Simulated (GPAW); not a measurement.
# YIn (Pm-3m) in GPAW: convergence with bands over the usual count

Aim: find how far bands over the usual count must go before the results for YIn settle, at r2SCAN. This setting moves, with any that are tied to it; all else stays.

All numbers are computed with GPAW 26.7.0; they aren't measurements. Logs are shortened: lines on timing, memory, paths and dates and some standing lists are left out, and cuts for length are marked. The log counts tension as positive stress, the text compression.

## Step 1: The structure

Symmetry: Pm-3m, No. 221, cubic system. Conventional cell: a = 3.810 Å, b = 3.810 Å, c = 3.810 Å, α = 90.00°, β = 90.00°, γ = 90.00°. In (site symmetry m-3m) is surrounded by 8 Y at 3.30 Å. Y (site symmetry m-3m) is surrounded by 8 In at 3.30 Å.

## Step 2: With bands over the usual count 0.72

The input, run.py:

```python
from ase.dft.bandgap import bandgap
from ase.io import read, write
from ase.units import GPa
from gpaw import GPAW, PW

atoms = read('POSCAR')

calc = GPAW(mode=PW(600),
            xc='MGGA_X_R2SCAN+MGGA_C_R2SCAN',
            kpts={'size': (7, 7, 7), 'gamma': True},
            occupations={'name': 'fermi-dirac', 'width': 0.05},
            nbands=17,
            convergence={'density': 1e-05, 'energy': 1e-05},
            maxiter=100,
            txt='gpaw.txt')
atoms.calc = calc
energy = atoms.get_potential_energy()
forces = atoms.get_forces()
stress = atoms.get_stress()
calc.write('gs.gpw')
write('result.traj', atoms)
print(f'Energy: {energy:.6f} eV')
print('Forces (eV/A):')
print(forces.round(4))
print('Stress (GPa):', (stress / GPa).round(3))
print('Fermi level:', round(calc.get_fermi_level(), 4), 'eV')
print(f'Gap: {bandgap(calc)[0]:.4f} eV, direct: {bandgap(calc, direct=True)[0]:.4f} eV')
```

The input, POSCAR:

```
YIn
1.0
    3.8100000000      0.0000000000      0.0000000000
    0.0000000000      3.8100000000      0.0000000000
    0.0000000000      0.0000000000      3.8100000000
In Y
1 1
Direct
    0.0000000000      0.0000000000      0.0000000000
    0.5000000000      0.5000000000      0.5000000000
```

Potentials or basis: GPAW PAW data sets (gpaw-data 1.2.1), pw.

Launch:

```console
OMP_NUM_THREADS=1 python run.py
```

It took 23 s on 1 thread of Intel Xeon 6975P-C (Granite Rapids), shared host; peak memory 0.34 GiB.

What came out:

- Free energy: -34.0710 eV
- Pressure: -2.8 GPa
- Band gap on the k mesh: none (metal or under the smearing width)

## Step 3: With bands over the usual count 0.8

Changes to run.py since step 2:

```diff
@@ -11,3 +11,3 @@
             occupations={'name': 'fermi-dirac', 'width': 0.05},
-            nbands=17,
+            nbands=18,
             convergence={'density': 1e-05, 'energy': 1e-05},
```

POSCAR is that of step 2.

Potentials or basis: GPAW PAW data sets (gpaw-data 1.2.1), pw.

Launch:

```console
OMP_NUM_THREADS=1 python run.py
```

It took 23 s on 1 thread of Intel Xeon 6975P-C (Granite Rapids), shared host; peak memory 0.34 GiB.

It converged, with:

```yaml
Free_energy: -34.0710 eV
Pressure: -2.8 GPa
Band_gap_on_the_k_mesh: none (metal or under the smearing width)
```

## Step 4: With bands over the usual count 0.9

Changes to run.py since step 3:

```diff
@@ -11,3 +11,3 @@
             occupations={'name': 'fermi-dirac', 'width': 0.05},
-            nbands=18,
+            nbands=21,
             convergence={'density': 1e-05, 'energy': 1e-05},
```

POSCAR is that of step 3.

Launch:

```console
OMP_NUM_THREADS=1 python run.py
```

Wall time 25 s (1 thread of Intel Xeon 6975P-C (Granite Rapids), shared host); peak memory 0.34 GiB.

The run converged. Its results:

```
Free energy            : -34.0710 eV
Pressure               : -2.8 GPa
Band gap on the k mesh : none (metal or under the smearing width)
```

## Step 5: With bands over the usual count 1

Changes to run.py since step 4:

```diff
@@ -11,3 +11,3 @@
             occupations={'name': 'fermi-dirac', 'width': 0.05},
-            nbands=21,
+            nbands=23,
             convergence={'density': 1e-05, 'energy': 1e-05},
```

POSCAR is that of step 4.

Launch:

```console
OMP_NUM_THREADS=1 python run.py
```

Run time: 28 s. Hardware: 1 thread of Intel Xeon 6975P-C (Granite Rapids), shared host; peak memory 0.35 GiB.

The run converged. Its results:

```
Free energy            : -34.0710 eV
Pressure               : -2.8 GPa
Band gap on the k mesh : none (metal or under the smearing width)
```

## Step 6: With bands over the usual count 1.3

Changes to run.py since step 5:

```diff
@@ -11,3 +11,3 @@
             occupations={'name': 'fermi-dirac', 'width': 0.05},
-            nbands=23,
+            nbands=30,
             convergence={'density': 1e-05, 'energy': 1e-05},
```

POSCAR is that of step 5.

Potentials or basis: GPAW PAW data sets (gpaw-data 1.2.1), pw.

Launch:

```console
OMP_NUM_THREADS=1 python run.py
```

Wall time 35 s (1 thread of Intel Xeon 6975P-C (Granite Rapids), shared host); peak memory 0.35 GiB.

The run converged. Its results:

```
Free energy            : -34.0710 eV
Pressure               : -2.8 GPa
Band gap on the k mesh : none (metal or under the smearing width)
```

## Step 7: With bands over the usual count 1.7

Changes to run.py since step 6:

```diff
@@ -11,3 +11,3 @@
             occupations={'name': 'fermi-dirac', 'width': 0.05},
-            nbands=30,
+            nbands=39,
             convergence={'density': 1e-05, 'energy': 1e-05},
```

POSCAR is that of step 6.

Launch:

```console
OMP_NUM_THREADS=1 python run.py
```

It took 45 s on 1 thread of Intel Xeon 6975P-C (Granite Rapids), shared host; peak memory 0.36 GiB.

It converged, with:

- Free energy: -34.0710 eV
- Pressure: -2.8 GPa
- Band gap on the k mesh: none (metal or under the smearing width)

## Step 8: With bands over the usual count 2.5

Changes to run.py since step 7:

```diff
@@ -11,3 +11,3 @@
             occupations={'name': 'fermi-dirac', 'width': 0.05},
-            nbands=39,
+            nbands=57,
             convergence={'density': 1e-05, 'energy': 1e-05},
```

POSCAR is that of step 7.

Potentials or basis: GPAW PAW data sets (gpaw-data 1.2.1), pw.

Launch:

```console
OMP_NUM_THREADS=1 python run.py
```

gpaw.txt:

```text
__  _  _
 | _ |_)|_||  |
 |__||  | ||/\| - 26.7.0

Input parameters:
  mode=PW(ecut=600.0),
  convergence={'density': 1e-05, 'energy': 1e-05},
  kpts=MonkhorstPack(size=(7, 7, 7), gamma=True),
  maxiter=100,
  nbands=57,
  occupations=Occupations(name='fermi-dirac', width=0.05),
  xc=XC(name='MGGA_X_R2SCAN+MGGA_C_R2SCAN')

Diagonalizing LCAO Hamiltonian
Converting LCAO to pw mode
   .--------.
  /|        |
 * |        |
 | |        |
 | |  Y     |
 | .--------.
 |/        /
 In-------*

Atoms  # Å, Bohr magnetons
|   | symbol |        x |        y |        z |    initial magnetic moments |
|---|--------|----------|----------|----------|-----------------------------|
| 0 |     In | 0.000000 | 0.000000 | 0.000000 | ( 0.0000,  0.0000,  0.0000) |
| 1 |      Y | 1.905000 | 1.905000 | 1.905000 | ( 0.0000,  0.0000,  0.0000) |

Unit cell  # Å
| periodic |        x |        y |        z |  lengths |    angles |
|----------|----------|----------|----------|----------|-----------|
|      yes | 3.810000 | 0.000000 | 0.000000 | 3.810000 | 90.000000 |
|      yes | 0.000000 | 3.810000 | 0.000000 | 3.810000 | 90.000000 |
|      yes | 0.000000 | 0.000000 | 3.810000 | 3.810000 | 90.000000 |

Number of symmetries: 48
Symmetry operations  # r_c * U_cc + t_c -> r_c
|    | kind |            matrix            |
|----|------|------------------------------|
|  0 |  E   |  1, 0, 0,  0, 1, 0,  0, 0, 1 |
|  1 |  σ   |  1, 0, 0,  0, 1, 0,  0, 0,-1 |
|  2 |  σ   |  1, 0, 0,  0, 0, 1,  0, 1, 0 |
|  3 |  C4  |  1, 0, 0,  0, 0, 1,  0,-1, 0 |
|  4 |  C4  |  1, 0, 0,  0, 0,-1,  0, 1, 0 |
|  5 |  σ   |  1, 0, 0,  0, 0,-1,  0,-1, 0 |
|  6 |  σ   |  1, 0, 0,  0,-1, 0,  0, 0, 1 |
|  7 |  C2  |  1, 0, 0,  0,-1, 0,  0, 0,-1 |
|  8 |  σ   |  0, 1, 0,  1, 0, 0,  0, 0, 1 |
|  9 |  C2  |  0, 1, 0,  1, 0, 0,  0, 0,-1 |
| 10 |  C3  |  0, 1, 0,  0, 0, 1,  1, 0, 0 |
| 11 |  S6  |  0, 1, 0,  0, 0, 1, -1, 0, 0 |
| 12 |  S6  |  0, 1, 0,  0, 0,-1,  1, 0, 0 |
| 13 |  C3  |  0, 1, 0,  0, 0,-1, -1, 0, 0 |
| 14 |  C4  |  0, 1, 0, -1, 0, 0,  0, 0, 1 |
| 15 |  S4  |  0, 1, 0, -1, 0, 0,  0, 0,-1 |
| 16 |  C3  |  0, 0, 1,  1, 0, 0,  0, 1, 0 |
| 17 |  S6  |  0, 0, 1,  1, 0, 0,  0,-1, 0 |
| 18 |  σ   |  0, 0, 1,  0, 1, 0,  1, 0, 0 |
| 19 |  C4  |  0, 0, 1,  0, 1, 0, -1, 0, 0 |
| 20 |  C2  |  0, 0, 1,  0,-1, 0,  1, 0, 0 |
| 21 |  S4  |  0, 0, 1,  0,-1, 0, -1, 0, 0 |
| 22 |  S6  |  0, 0, 1, -1, 0, 0,  0, 1, 0 |
| 23 |  C3  |  0, 0, 1, -1, 0, 0,  0,-1, 0 |
| 24 |  S6  |  0, 0,-1,  1, 0, 0,  0, 1, 0 |
| 25 |  C3  |  0, 0,-1,  1, 0, 0,  0,-1, 0 |
| 26 |  C4  |  0, 0,-1,  0, 1, 0,  1, 0, 0 |
| 27 |  σ   |  0, 0,-1,  0, 1, 0, -1, 0, 0 |
| 28 |  S4  |  0, 0,-1,  0,-1, 0,  1, 0, 0 |
| 29 |  C2  |  0, 0,-1,  0,-1, 0, -1, 0, 0 |
| 30 |  C3  |  0, 0,-1, -1, 0, 0,  0, 1, 0 |
| 31 |  S6  |  0, 0,-1, -1, 0, 0,  0,-1, 0 |
| 32 |  C4  |  0,-1, 0,  1, 0, 0,  0, 0, 1 |
| 33 |  S4  |  0,-1, 0,  1, 0, 0,  0, 0,-1 |
| 34 |  S6  |  0,-1, 0,  0, 0, 1,  1, 0, 0 |
| 35 |  C3  |  0,-1, 0,  0, 0, 1, -1, 0, 0 |
| 36 |  C3  |  0,-1, 0,  0, 0,-1,  1, 0, 0 |
| 37 |  S6  |  0,-1, 0,  0, 0,-1, -1, 0, 0 |
| 38 |  σ   |  0,-1, 0, -1, 0, 0,  0, 0, 1 |
| 39 |  C2  |  0,-1, 0, -1, 0, 0,  0, 0,-1 |
| 40 |  σ   | -1, 0, 0,  0, 1, 0,  0, 0, 1 |
| 41 |  C2  | -1, 0, 0,  0, 1, 0,  0, 0,-1 |
| 42 |  C2  | -1, 0, 0,  0, 0, 1,  0, 1, 0 |
| 43 |  S4  | -1, 0, 0,  0, 0, 1,  0,-1, 0 |
| 44 |  S4  | -1, 0, 0,  0, 0,-1,  0, 1, 0 |
| 45 |  C2  | -1, 0, 0,  0, 0,-1,  0,-1, 0 |
| 46 |  C2  | -1, 0, 0,  0,-1, 0,  0, 0, 1 |
| 47 |  i   | -1, 0, 0,  0,-1, 0,  0, 0,-1 |

BZ-sampling:
  Number of BZ points: 343
  Number of IBZ points: 20

  Monkhorst-Pack size: [7, 7, 7]
  Monkhorst-Pack shift: [0, 0, 0]

K-points  # in reciprocal-cell coordinates
|     |                                coordinates |     weight |
|-----|--------------------------------------------|------------|
|   0 | (  0.00000000,   0.00000000,   0.00000000) | 0.00291545 |
|   1 | (  0.14285714,   0.00000000,   0.00000000) | 0.01749271 |
|   2 | (  0.14285714,   0.14285714,   0.00000000) | 0.03498542 |
|   3 | (  0.14285714,   0.14285714,   0.14285714) | 0.02332362 |
|   4 | (  0.28571429,   0.00000000,   0.00000000) | 0.01749271 |
|   5 | (  0.28571429,   0.14285714,   0.00000000) | 0.06997085 |
|   6 | (  0.28571429,   0.14285714,   0.14285714) | 0.06997085 |
|   7 | (  0.28571429,   0.28571429,   0.00000000) | 0.03498542 |
|   8 | (  0.28571429,   0.28571429,   0.14285714) | 0.06997085 |
|   9 | (  0.28571429,   0.28571429,   0.28571429) | 0.02332362 |
| ... |                                            |            |
|  19 | (  0.42857143,   0.42857143,   0.42857143) | 0.02332362 |

Plane wave coefficients: 1861
Cutoff: 600.0 eV

Spin-components: 1 (collinear spins)
Bands:           57
Projectors:      12
Spin-degeneracy: 2
Datatype:        complex128

Parallelization:
  kpt:    1
  domain: 1
  band:   1

Density:
  Valence electrons: 24.0
  Components: 1
  Grid points: [24 24 24]
  Charge: 0.0  # |e|

Potential:
  Grid points: [24 24 24]

species:
  In:
    name:    Indium
    Z:       49.0
    valence: 13
    core:    36
    charge:  0.0  # [|e|]
    compensation charges:
      type: gauss
      rc: 0.36  # [Å]
      lmax: 2
    cutoffs:
      filter: 2.09  # [Å]
      core: 2.48  # [Å]
    projectors
    | kind |    occ | energy [eV] | rcut [Å] |
    |------|--------|-------------|----------|
    |   5s |  2.000 |      -8.203 |    1.185 |
    |   5p |  1.000 |      -2.521 |    1.244 |
    |   4d | 10.000 |     -18.629 |    1.148 |
    |    s |        |      19.008 |    1.185 |
    |    p |        |      24.691 |    1.244 |
    |    d |        |       8.583 |    1.148 |

    Using partial waves for In as LCAO basis

  Y:
    name:    Yttrium
    Z:       39.0
    valence: 11
    core:    28
    charge:  0.0  # [|e|]
    compensation charges:
      type: gauss
      rc: 0.40  # [Å]
      lmax: 2
    cutoffs:
      filter: 2.39  # [Å]
      core: 1.70  # [Å]
    projectors
    | kind |    occ | energy [eV] | rcut [Å] |
    |------|--------|-------------|----------|
    |   4s |  2.000 |     -47.973 |    1.328 |
    |   5s |  2.000 |      -4.101 |    1.328 |
    |   4p |  6.000 |     -27.921 |    1.318 |
    |   5p |  0.000 |      -1.441 |    1.318 |
    |   4d |  1.000 |      -2.517 |    1.286 |
    |    d |        |      24.695 |    1.286 |

    Using partial waves for Y as LCAO basis

Reference energy: -252066.803593  # eV

eigensolver:
  PPCG
  Converge bands: occupied
  niter=2

density mixing:
  MSR1-Mixer
  Pratt-step length: 0.05
  Maximum mixing coefficient: 0.75
  Old densities: 10
  SVD Regularization: 0.005
  Good broyden scale: 1.0
  Trust region scale: 1.0
  Backstep threshold: 4.0
  History deletion threshold: 6.0
  Fourier metric: weight=20.0, sigma=0.015

occupation numbers:
  Fermi-Dirac:
    width: 0.0500  # eV

poisson solver:
  ecut: 4800.0  # eV

xc functional:
  name: MGGA_X_R2SCAN+MGGA_C_R2SCAN with 2 nearest neighbor stencil

convergence criteria:
- Maximum integral of absolute [dens]ity change: 1e-05 electrons / valence electron
- Maximum [total energy] change in last 3 cyles: 1e-05 eV / valence electron
- Maximum integral of absolute [eigenst]ate change: 4e-08 eV^2 / valence electron
maximum number of iterations: 100

SCF iterations
|iter     | |      energy | eigst |  dens |
|---------|-|-------------|-------|-------|
|iter:   1| |  -38.392068 | +0.12 |       |
|iter:   2| |  -34.076502 | -1.43 | -1.44 |
|iter:   3| |  -34.094310 | -2.34 | -1.41 |
|iter:   4| |  -34.072453 | -3.65 | -1.90 |
|iter:   5| |  -34.066326 | -3.93 | -2.23 |
|iter:   6| |  -34.066372 | -4.66 | -2.77 |
|iter:   7| |  -34.066412c| -5.31 | -3.14 |
|iter:   8| |  -34.066424c| -6.49 | -3.58 |
|iter:   9| |  -34.066425c| -8.43c| -4.23 |
|iter:  10| |  -34.066425c| -8.03c| -4.40 |
|iter:  11| |  -34.066425c| -8.67c| -5.15c|

Converged in 11 steps
Energy contributions relative to reference atoms: (reference = -252066.803593)

Energy contributions:
  Kinetic:          10.658177
  Coulomb:          -9.036848
  Zero:             -0.121804
  External:          0.000000
  Xc:              -35.561337
  Entropy:          -0.009227
  Spinorbit:         0.000000
  ----------------------------
  Free energy:     -34.071039
  Extrapolated:    -34.066425

dipole moment: (-12.821942, -12.821942, -12.821942)  # |e|*Ang

Fermi level: 7.545
Eigenvalues  # (at kpt = [0.000, 0.000, 0.000])
| band index |      eig [eV] | occ [0-2] |
|------------|---------------|-----------|
|          0 |       -37.301 |     2.000 |
|        ... |               |           |
|          4 |        -7.422 |     2.000 |
|          5 |        -7.422 |     2.000 |
|          6 |        -7.329 |     2.000 |
|          7 |        -7.329 |     2.000 |
|          8 |        -7.329 |     2.000 |
|          9 |        -0.890 |     2.000 |
[... 8 lines left out ...]
|         18 |        14.360 |     0.000 |
|         19 |        17.769 |     0.000 |
|        ... |               |           |
|         56 |        51.109 |     0.000 |

No gap
No difference between direct/indirect transitions

Forces  # eV/Ang
|        x |        y |        z |
|----------|----------|----------|
| -0.00000 | -0.00000 | -0.00000 |  # In   0
| -0.00000 | -0.00000 |  0.00000 |  # Y    1

Stress tensor  # eV/Ang^3
|        x |        y |        z |
|----------|----------|----------|
| 0.017294 | 0.000000 | 0.000000 |
| 0.000000 | 0.017294 | 0.000000 |
| 0.000000 | 0.000000 | 0.017294 |

# Writing to gs.gpw (mode='')
```

Wall time 62 s (1 thread of Intel Xeon 6975P-C (Granite Rapids), shared host); peak memory 0.37 GiB.

Results:

```
Free energy            : -34.0710 eV
Pressure               : -2.8 GPa
Band gap on the k mesh : none (metal or under the smearing width)
```

## Step 9: Result

```tsv
bands over the usual count	energy less the tightest run, at zero smearing (meV/atom)	SCF cycles	CPU time (s)	peak memory (GiB)
0.72	0.00	12	23	0.34
0.8	0.00	12	23	0.34
0.9	0.00	12	25	0.34
1	0.00	12	28	0.35
1.3	0.00	12	35	0.35
1.7	0.00	12	45	0.36
2.5	0.00	11	62	0.37
```

Against the tightest run, the energy stays within 1 meV/atom from 0.72 on. The tightest run that finished is the yardstick and may itself not be fully converged.

Caveats: the PAW data sets were made with another functional, which shifts forces and pressure a little.
